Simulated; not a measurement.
**Cs2NaTaCl6 (Fm-3m): conversion between chain and input file**

A script is to give a conversion between chain and input file; the system is Cs2NaTaCl6 (Fm-3m).

All numbers are computed with an electronic-structure code through its Python package.

## (1) Starting point

The structure is cubic, space group Fm-3m (No. 225). Conventional cell: a = 10.617 Å, b = 10.617 Å, c = 10.617 Å, α = 90.00°, β = 90.00°, γ = 90.00°. Around Cs (site symmetry -43m) lie 12 Cl at 3.76 Å. Na (site symmetry m-3m) has 6 Cl at 2.82 Å as nearest neighbours. Around Ta (site symmetry m-3m) lie 6 Cl at 2.49 Å. Cl (site symmetry 4mm) is surrounded by 1 Ta at 2.49 Å and 1 Na at 2.82 Å.

The script holds or builds the structure itself.

## (2) The script

Input file cs2natacl6.py:

```python
"""Chain to YAML and back, for Cs2NaTaCl6."""

from pathlib import Path

import dft as az

config = {
    "ecut": 500,
    "xc": "r2scan",
}

crystal = (
    az.Lattice.of([0.0, 5.30854, 5.30854], [5.30854, 0.0, 5.30854], [5.30854, 5.30854, 0.0])
    .atom("Cs", [0.75, 0.75, 0.75])
    .atom("Cs", [0.25, 0.25, 0.25])
    .atom("Na", [0.5, 0.5, 0.5])
    .atom("Ta", [0.0, 0.0, 0.0])
    .atom("Cl", [0.76544, 0.23456, 0.23456])
    .atom("Cl", [0.23456, 0.23456, 0.76544])
    .atom("Cl", [0.23456, 0.76544, 0.76544])
    .atom("Cl", [0.23456, 0.76544, 0.23456])
    .atom("Cl", [0.76544, 0.23456, 0.76544])
    .atom("Cl", [0.76544, 0.76544, 0.23456])
)

calculation = (
    crystal.calculation()
    .basis(config["ecut"])
    .kpoints(4)
    .functional(config["xc"])
    .occupations(az.OccupationsMethod.COLD)
)
Path("written.yaml").write_text(calculation.to_yaml())
back = az.Calculation.from_yaml("written.yaml")
print(back.to_python())
print("same input:", back.to_yaml() == calculation.to_yaml())
```

## (3) Running it

Started as:

```console
python cs2natacl6.py
```

Log:

```text
(
    az.Lattice.of(((0.0, 5.30854, 5.30854), (5.30854, 0.0, 5.30854), (5.30854, 5.30854, 0.0)))
    .atom("Cs", (0.75, 0.75, 0.75))
    .atom("Cs", (0.25, 0.25, 0.25))
    .atom("Na", (0.5, 0.5, 0.5))
    .atom("Ta", (0.0, 0.0, 0.0))
    .atom("Cl", (0.76544, 0.23456, 0.23456))
    .atom("Cl", (0.23456, 0.23456, 0.76544))
    .atom("Cl", (0.23456, 0.76544, 0.76544))
    .atom("Cl", (0.23456, 0.76544, 0.23456))
    .atom("Cl", (0.76544, 0.23456, 0.76544))
    .atom("Cl", (0.76544, 0.76544, 0.23456))
    .calculation()
    .basis(cutoff=500.0)
    .kpoints(4, 4, 4)
    .functional("r2scan")
    .occupations(method="cold")
)

same input: True
```

Wall time 0.4 s (1 thread of Arm Neoverse V1, shared host).

File written.yaml afterwards:

```yaml
crystal:
  lattice:
    - [0.0, 5.30854, 5.30854]
    - [5.30854, 0.0, 5.30854]
    - [5.30854, 5.30854, 0.0]
  atoms:
    - { symbol: Cs, position: [0.75, 0.75, 0.75] }
    - { symbol: Cs, position: [0.25, 0.25, 0.25] }
    - { symbol: Na, position: [0.5, 0.5, 0.5] }
    - { symbol: Ta, position: [0.0, 0.0, 0.0] }
    - { symbol: Cl, position: [0.76544, 0.23456, 0.23456] }
    - { symbol: Cl, position: [0.23456, 0.23456, 0.76544] }
    - { symbol: Cl, position: [0.23456, 0.76544, 0.76544] }
    - { symbol: Cl, position: [0.23456, 0.76544, 0.23456] }
    - { symbol: Cl, position: [0.76544, 0.23456, 0.76544] }
    - { symbol: Cl, position: [0.76544, 0.76544, 0.23456] }
basis:
  ecutwfc: 500.0
kpoints:
  mp_grid:
    grid: [4, 4, 4]
hamiltonian:
  xc: r2scan
scf:
  occupations:
    method: cold
```

## (4) Summary of results

```
          quantity  value
runs of the engine      0
```

**Reading.** The script starts no self-consistent run: it reads, plans or converts the input. The input is only written out: it wasn't run, and its settings aren't tested.
